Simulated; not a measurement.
RuRh: the effect of target pressure

RuRh:

```xyz
2
Lattice="2.7094 0.0000 0.0000 -1.3547 2.3464 0.0000 0.0000 0.0000 4.2984" Properties=species:S:1:pos:R:3 pbc="T T T"
Rh    1.3547    0.7821    0.0000
Ru    0.0000    0.0000    2.1492
```

The cell comes from a database or a generator and needn't be the stable form of this composition.

Alike in all runs:

```yaml
Program: an electronic-structure code
Task: relaxation of cell and atoms
Functional: PBEsol
Potentials_or_basis: all-electron LAPW, scalar-relativistic
Basis_error_allowed: 0.001 eV/atom
k_mesh: 11 × 11 × 6
Occupations: fermi-dirac, width 0.05 eV
Spin: no spin polarisation
```

Each run relaxes the cell or the atoms first.

```tsv
target pressure	relaxed volume (Å³/atom)
0 GPa	13.40
5 GPa	13.21
10 GPa	13.02
20 GPa	?
30 GPa	12.41
```

Question: What does the run with target pressure 20 GPa give?

Answer: Relaxed volume 12.70 Å³/atom.

Worked out: In Murnaghan's law V^(-B') rises as a straight line in P. The other rows fit best with B' = 4.2, V0 = 13.40 Å³/atom and B0 = 331 GPa, which gives 12.70 Å³/atom at 20 GPa, against the run's 12.70.

Cost: 5 timed runs behind this (PBEsol cell relaxation; inputs of 2 atoms) took 4 to 4.7 min of wall time each (median 4.2 min), on one thread of Intel Xeon at 2.5 GHz (Skylake/Cascade Lake). The hosts were shared, so the times are rough. The program was a development build.
